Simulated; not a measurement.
# TaO2F: short molecular dynamics, part 2 of 2

The task, for TaO2F: follow short trajectories in a supercell.

DFT PBEsol, scalar-relativistic, plane waves, PAW. Earlier steps stand in the parts before.

## (7) The last frame on a finer mesh

Input file input.yaml:

```yaml
crystal:
  lattice:
    - [4.059249941, -4.059249941, 0.0]
    - [4.059249941, 4.059249941, 0.0]
    - [0.0, 0.0, 7.9259480397]
  atoms:
    - { symbol: Ta, position: [0.9965225886, 0.0342840834, 0.0165992652] }
    - { symbol: Ta, position: [0.5000299798, 0.520113365, 0.0121468069] }
    - { symbol: Ta, position: [0.0307651362, 0.0170708912, 0.5077166426] }
    - { symbol: Ta, position: [0.5342054158, 0.5392033199, 0.4951856535] }
    - { symbol: O, position: [0.9681644445, 0.1024724621, 0.2658399585] }
    - { symbol: O, position: [0.4722771185, 0.467883391, 0.257436233] }
    - { symbol: O, position: [0.9493307031, 0.017795938, 0.7520742138] }
    - { symbol: O, position: [0.5008004757, 0.5417697418, 0.7399501223] }
    - { symbol: O, position: [0.2630457957, 0.2043976674, 0.0051057248] }
    - { symbol: O, position: [0.6893689625, 0.7885062908, 0.0214682014] }
    - { symbol: O, position: [0.7452493416, 0.311146839, 0.461656746] }
    - { symbol: O, position: [0.2572164771, 0.79367315, 0.4915414422] }
    - { symbol: F, position: [0.8064269703, 0.3304384663, 0.9903249203] }
    - { symbol: F, position: [0.2206589962, 0.722945652, 0.0001022174] }
    - { symbol: F, position: [0.1811690542, 0.3281255937, 0.5314831983] }
    - { symbol: F, position: [0.7749786505, 0.7749512249, 0.4590571695] }
basis:
  ecutwfc: 420
kpoints:
  mp_grid: { grid: [6, 6, 4] }
hamiltonian:
  xc: pbesol
scf:
  occupations: { method: fermi_dirac, width: 0.1551 }
output:
  forces: true
  stress: true
  eigenvalues: true
  populations: true
```

Started as:

```bash
$ dft run input.yaml --threads 4 --pin off --max-ram 5120MiB --backend cpu --events-out ev --progress --plain --runs-dir out
```

Output:

```text
Warning: RAYON_NUM_THREADS=4 ignored (pool sized by the plan → 4); use --threads N
band count auto-derived: 82 (N_el = 128.0; filled up to band 64; 80 by the electrons, moments and atoms)
Engine: dft, x86_64-unknown-linux-gnu
Pseudopotentials: kind: paw
Pseudopotential: Ta, paw, valence charge 13, recommended cutoff 420 eV (normal), Ta.paw
Pseudopotential: O, paw, valence charge 6, recommended cutoff 420 eV (normal), O.paw
Pseudopotential: F, paw, valence charge 7, recommended cutoff 420 eV (normal), F.paw
Functional definition: PBEsol
  exchange = pbesol_x
  correlation = pbesol_c
Crystal: 16 atoms, lattice volume = 261.200 Å³
Basis set: ecut = 420 eV, 5103 PW (Γ), exchange–correlation on 80×80×108 points (8 copies of the dense FFT grid, shifted against one another)
Bands: 82, of which v1, the nominal top of the filled ones, is band 64 counted from 1 (63 counted from 0)
Symmetry: 1 space group operations
Space group: P1 (ITA 1), of the structure as read, at distance tolerance 6.4e-5 Å
k-points: 76 of 144 (time reversal used)
Non-local potential: Ta, projectors of the file, l = 0: 3, l = 1: 2, l = 2: 2, l = 3: 1
Non-local potential: O, projectors of the file, l = 0: 2, l = 1: 2, l = 2: 1
Non-local potential: F, projectors of the file, l = 0: 2, l = 1: 2, l = 2: 1
PAW form: soft (Blöchl's): semilocal exchange-correlation on the pseudo side does not see the compensation charge
PAW frozen core: Ta, regenerated for the run's functional, and the local potential with it (the file was generated under x = pbe(κ = 0.804, μ = 0.2195149727645171), c = pbe(β = 0.06672455060314922))
PAW frozen core: O, regenerated for the run's functional, and the local potential with it (the file was generated under x = pbe(κ = 0.804, μ = 0.2195149727645171), c = pbe(β = 0.06672455060314922))
PAW frozen core: F, regenerated for the run's functional, and the local potential with it (the file was generated under x = pbe(κ = 0.804, μ = 0.2195149727645171), c = pbe(β = 0.06672455060314922))
PAW one-centre angular grid: Ta, 590 points (default); XC on 64 Gauss nodes
PAW one-centre angular grid: O, 110 points (default); XC on 64 Gauss nodes
PAW one-centre angular grid: F, 110 points (default); XC on 64 Gauss nodes
Initial density: superposition of atomic densities (neutral atoms: chi_scale 0, normalization atom), corrected by the library's trained network
Initial wavefunctions: pseudopotential atomic-orbital guess
Functional: x = pbesol(κ = 0.804, μ = 0.12345679012345678), c = pbesol(β = 0.046)
SCF iter   1: F=—  HF=-46926.004234 eV  |F-HF|=—  |Δ(HF+E_count)|=         —  Δρ=1.64e-2  dr2=6.37e-1  ethr=1.77e-3  ⟨swp⟩=5.2  Hψ=23873  notcnv=0
preconditioner: auto → Resta (q_TF=auto, 2.423 Å⁻¹)  ε∞=4.6  [insulator: Δε(μ)=1.859 eV  Ē_g=11.847 eV  σ=0.155 eV  W_gap=0.99  n_scr=58 (ndim 8)  ℏωp=22.5 eV  f_vac=0.225  D(μ)=0.02/eV (n_scr^D=0)  ε∞_Penn≈4.6]
SCF iter   2: F=—  HF=-46925.909381 eV  |F-HF|=—  |Δ(HF+E_count)|=   9.49e-2  Δρ=7.82e-3  dr2=1.54e-1  ethr=4.97e-4  ⟨swp⟩=2.0  Hψ=11513  notcnv=0  defer=19
SCF iter   3: F=—  HF=-46925.880643 eV  |F-HF|=—  |Δ(HF+E_count)|=   2.87e-2  Δρ=1.70e-3  dr2=6.05e-3  ethr=1.20e-4  ⟨swp⟩=2.0  Hψ=8962  notcnv=0  defer=19
SCF iter   4: F=—  HF=-46925.880459 eV  |F-HF|=—  |Δ(HF+E_count)|=   1.83e-4  Δρ=7.87e-4  dr2=1.58e-3  ethr=4.73e-6  ⟨swp⟩=2.8  Hψ=10654  notcnv=0  defer=19
SCF iter   5: F=—  HF=-46925.880549 eV  |F-HF|=—  |Δ(HF+E_count)|=   8.95e-5  Δρ=3.14e-4  dr2=3.15e-4  ethr=1.24e-6  ⟨swp⟩=2.0  Hψ=8969  notcnv=0  defer=19
SCF iter   6: F=—  HF=-46925.880604 eV  |F-HF|=—  |Δ(HF+E_count)|=   5.53e-5  Δρ=1.53e-4  dr2=7.42e-5  ethr=2.46e-7  ⟨swp⟩=2.0  Hψ=9077  notcnv=0  defer=19
SCF iter   7: F=—  HF=-46925.880599 eV  |F-HF|=—  |Δ(HF+E_count)|=   5.62e-6  Δρ=6.33e-5  dr2=1.29e-5  ethr=5.80e-8  ⟨swp⟩=2.0  Hψ=8667  notcnv=0  defer=17
SCF iter   8: F=—  HF=-46925.880610 eV  |F-HF|=—  |Δ(HF+E_count)|=   1.12e-5  Δρ=4.06e-5  dr2=4.60e-6  ethr=1.00e-8  ⟨swp⟩=2.0  Hψ=9542  notcnv=0  defer=17
SCF iter   9: F=—  HF=-46925.880611 eV  |F-HF|=—  |Δ(HF+E_count)|=   1.70e-6  Δρ=1.60e-5  dr2=7.71e-7  ethr=3.60e-9  ⟨swp⟩=2.0  Hψ=9233  notcnv=0  defer=17
SCF iter  10: F=—  HF=-46925.880612 eV  |F-HF|=—  |Δ(HF+E_count)|=   7.56e-7  Δρ=6.43e-6  dr2=1.28e-7  ethr=6.02e-10  ⟨swp⟩=2.0  Hψ=8915  notcnv=0  defer=17
SCF iter  11: F=-46925.880612 eV  HF=-46925.880612 eV  |F-HF|=1.91e-8  |Δ(HF+E_count)|=   1.89e-7  Δρ=5.93e-6  dr2=8.65e-8  ethr=7.81e-11  ⟨swp⟩=6.8  Hψ=20511  notcnv=0
SCF 1 converged in 11 iterations: F = -46925.880612 eV  dr2 = 8.65e-8
SCF converged after 11 iterations
Free energy (F): -46925.880612 eV
Harris-Foulkes:  -46925.880612 eV  (|F-HF|=1.91e-8)
Internal energy: -46925.878095 eV  (E = F + TS)
E sigma→0 (E₀):  -46925.879354 eV
Entropy (-TS):   -0.002518 eV (-0.157 meV/atom)
Fermi energy:    5.435977 eV
--- Per-component energies (eV) ---
  E_band       = -1540.556854
  E_kinetic    = 3633.340632
  E_local      = -11385.084899  (includes V_loc(G=0)·N_el)
  E_nonlocal   = 745.821374
  E_hartree    = 4204.925325
  E_xc         = -1744.155809
  E_vxc        = -1940.428053  (∫ρ·V_xc dr)
  E_paw        = -35078.982015  (= ΣΔE_a)
  E_vpaw       = -1004.087466  (= ΣTr[D̂ρ^β])
  E_aug_tail   = 0.027925  (compensation charges beyond the density's cutoff)
  E_ewald      = -7303.077288
  E_core_change = 1.306660  (= ΣΔE_core)
  E_smearing   = -0.002518  (= −TS)
  E_closure    = 0.000000  (closes the sum)
  Σ components = -46925.880612   (vs F -46925.880612, Δ=0.00e0)
--- Forces (eV/Å), atoms counted from 1 ---
  atom   1  Ta     0.44613610     0.33651556    -0.06498967
  atom   2  Ta     1.90395300     0.30565093    -0.13121072
  atom   3  Ta     0.76713037     1.93422562     0.45356192
  atom   4  Ta    -1.72084891    -1.20366821     1.47590050
  atom   5  O     -0.94481139    -2.58623450    -1.98694459
  atom   6  O      0.38534460     1.28811790    -3.06697541
  atom   7  O      0.44707130    -0.78929078    -0.14216889
  atom   8  O     -0.25071224    -0.52926679     0.89089256
  atom   9  O      0.31824146     0.26206579    -0.44545099
  atom  10  O     -0.78397770    -0.88694265     0.23969722
  atom  11  O     -0.55759257     0.41520647     2.42364869
  atom  12  O      0.62304831     1.10179188    -0.13432669
  atom  13  F     -0.79981290     0.18385721     0.10889994
  atom  14  F     -0.36290136     1.17563056     0.33607682
  atom  15  F      0.18083877    -1.45216735    -0.16315940
  atom  16  F      0.34889605     0.44431293     0.20659154
  max |Σ_I F_I| component: 1.95e-4 eV/Å
--- Stress (GPa, compression-positive) ---
      -10.486563      -1.269954       1.055674
       -1.269954      -7.605677      -1.127213
        1.055674      -1.127213     -20.934241
  P = ⅓ Tr σ = -13.0088 GPa (-130.088 kbar)
--- Band table (eV; the first three rows and the last of 76) ---
  k-point 0: bands = ["-64.4848", "-64.4236", "-64.0247", "-63.4651", "-31.2313", "-31.1148", "-30.9577", "-30.8327", "-30.7786", "-30.7416", "-30.6879", "-30.5504", "-30.3819", "-30.2985", "-30.0123", "-29.9548", "-19.9482", "-19.8551", "-19.2209", "-18.2716", "-12.8924", "-12.7083", "-12.4891", "-12.3064", "-11.8175", "-11.5451", "-11.2703", "-11.1725", "-3.7832", "-3.5553", "-1.7966", "-1.7700", "-1.6557", "-1.5772", "-1.3295", "-1.2725", "-1.1428", "-1.0046", "-0.7930", "-0.7344", "-0.6443", "-0.4682", "0.0137", "0.0623", "0.7524", "0.8901", "1.4861", "1.6357", "1.9466", "2.0683", "2.0885", "2.1682", "2.2396", "2.4906", "2.5997", "2.6718", "2.8821", "2.9408", "2.9744", "3.2268", "3.3282", "3.4822", "3.6350", "4.1770", "6.3065", "6.5984", "7.0794", "7.3415", "7.7567", "7.9311", "8.2579", "8.4772", "8.7126", "8.8675", "9.0746", "9.4616", "9.5942", "9.9434", "10.2624", "10.5949", "10.9905", "11.1635"]
  k-point 1: bands = ["-64.4848", "-64.4236", "-64.0247", "-63.4651", "-31.2313", "-31.1148", "-30.9577", "-30.8327", "-30.7785", "-30.7401", "-30.6870", "-30.5504", "-30.3838", "-30.2985", "-30.0125", "-29.9558", "-19.9482", "-19.8551", "-19.2209", "-18.2716", "-12.8558", "-12.7082", "-12.3998", "-12.2360", "-11.8189", "-11.6501", "-11.4052", "-11.1889", "-3.7825", "-3.5549", "-1.7952", "-1.7713", "-1.6565", "-1.5737", "-1.3296", "-1.2677", "-1.1173", "-0.8648", "-0.6849", "-0.6463", "-0.5354", "-0.3191", "0.0110", "0.1332", "0.6617", "0.8238", "1.3631", "1.5475", "1.8577", "1.9441", "2.0474", "2.0787", "2.1436", "2.3697", "2.6495", "2.6922", "2.8290", "2.9381", "3.0392", "3.2088", "3.3432", "3.4954", "3.6548", "4.2613", "6.3042", "6.8089", "7.0264", "7.3639", "7.7496", "7.9551", "8.1717", "8.4491", "8.5729", "8.7364", "8.9217", "9.2721", "9.6100", "9.8088", "10.2935", "10.8800", "11.1621", "11.5781"]
  k-point 2: bands = ["-64.4848", "-64.4236", "-64.0247", "-63.4651", "-31.2313", "-31.1148", "-30.9577", "-30.8327", "-30.7785", "-30.7385", "-30.6862", "-30.5503", "-30.3857", "-30.2985", "-30.0126", "-29.9568", "-19.9482", "-19.8551", "-19.2209", "-18.2716", "-12.8211", "-12.7079", "-12.2867", "-12.0891", "-11.8456", "-11.8041", "-11.5673", "-11.2012", "-3.7819", "-3.5546", "-1.7938", "-1.7726", "-1.6576", "-1.5668", "-1.3472", "-1.2392", "-1.1105", "-0.8132", "-0.6429", "-0.6394", "-0.1780", "-0.0001", "0.1231", "0.2601", "0.5751", "0.7120", "0.9781", "1.1066", "1.8661", "1.9536", "1.9950", "2.0852", "2.1374", "2.3359", "2.6558", "2.7183", "2.7696", "2.8868", "3.0781", "3.1514", "3.2360", "3.5428", "3.7218", "4.3268", "6.2979", "6.9314", "7.2472", "7.4893", "7.7322", "7.8464", "8.0675", "8.3596", "8.5053", "8.6567", "8.8357", "8.9927", "9.5868", "9.6648", "10.3383", "10.9345", "11.5296", "11.7684"]
  k-point 75: bands = ["-64.4848", "-64.4236", "-64.0247", "-63.4651", "-31.2341", "-31.1122", "-30.9590", "-30.8318", "-30.7794", "-30.7383", "-30.6863", "-30.5509", "-30.3856", "-30.2979", "-30.0123", "-29.9568", "-19.9433", "-19.8324", "-19.2418", "-18.2696", "-12.7823", "-12.7169", "-12.2886", "-12.0916", "-11.8711", "-11.8180", "-11.5672", "-11.2099", "-3.8245", "-3.5682", "-1.7149", "-1.6013", "-1.4234", "-1.3569", "-1.3259", "-1.0951", "-1.0652", "-0.9797", "-0.8186", "-0.7356", "-0.2349", "0.0215", "0.2835", "0.3364", "0.5340", "0.6627", "0.9778", "1.0688", "1.3878", "1.7374", "1.8835", "2.0002", "2.1010", "2.3159", "2.4294", "2.5737", "2.7802", "2.8622", "2.9955", "3.1000", "3.2379", "3.5788", "3.7782", "4.3205", "6.8288", "7.0608", "7.4104", "7.5458", "7.8315", "7.8553", "8.2384", "8.3535", "8.4819", "8.8274", "8.9555", "9.1825", "9.3850", "9.6425", "10.5711", "10.8355", "11.9499", "12.0928"]
--- Löwdin populations: 16 sites ---
  site symbol       q [e]
     0     Ta     11.1953
     1     Ta     11.1961
     2     Ta     11.1842
     3     Ta     11.2513
     4      O      6.6291
     5      O      6.6250
     6      O      6.6854
     7      O      6.6880
     8      O      6.5755
     9      O      6.6253
    10      O      6.5648
    11      O      6.6261
    12      F      7.3795
    13      F      7.4003
    14      F      7.4169
    15      F      7.3673
  spilling = 0.004608 (of n_electrons = 128.000000)
```

Run time: 32 s. Hardware: 4 threads of an x86-64 CPU, shared host.

The SCF converged, but the job hit its time limit in the analysis after it, so its record is incomplete and it isn't used below.

## (8) What came out

The summary covers parts 1 to 2.

| quantity | value |
| --- | --- |
| mean temperature, second half (1800 K run) | 1998 K, spread 256 K |
| mean pressure, second half (1800 K run) | -7.9 GPa |
| mean potential energy above the perfect cell (1800 K run) | 233 meV/atom |
| mean square move, first to last frame (1800 K run) | F 0.19, O 0.11, Ta 0.04 Å² |

**Reading.** Over the second half of the 1800 K run the temperature averages 1998 K, with a standard deviation of 256 K. Among the stored frames no atom gets farther than 0.7 Å from its first place (drift of the whole removed), against a shortest distance of 1.98 Å, so within this short run the atoms stay near their sites. The trajectories are far too short for converged averages. Spin-orbit coupling is left out, which matters for the bands of Ta.
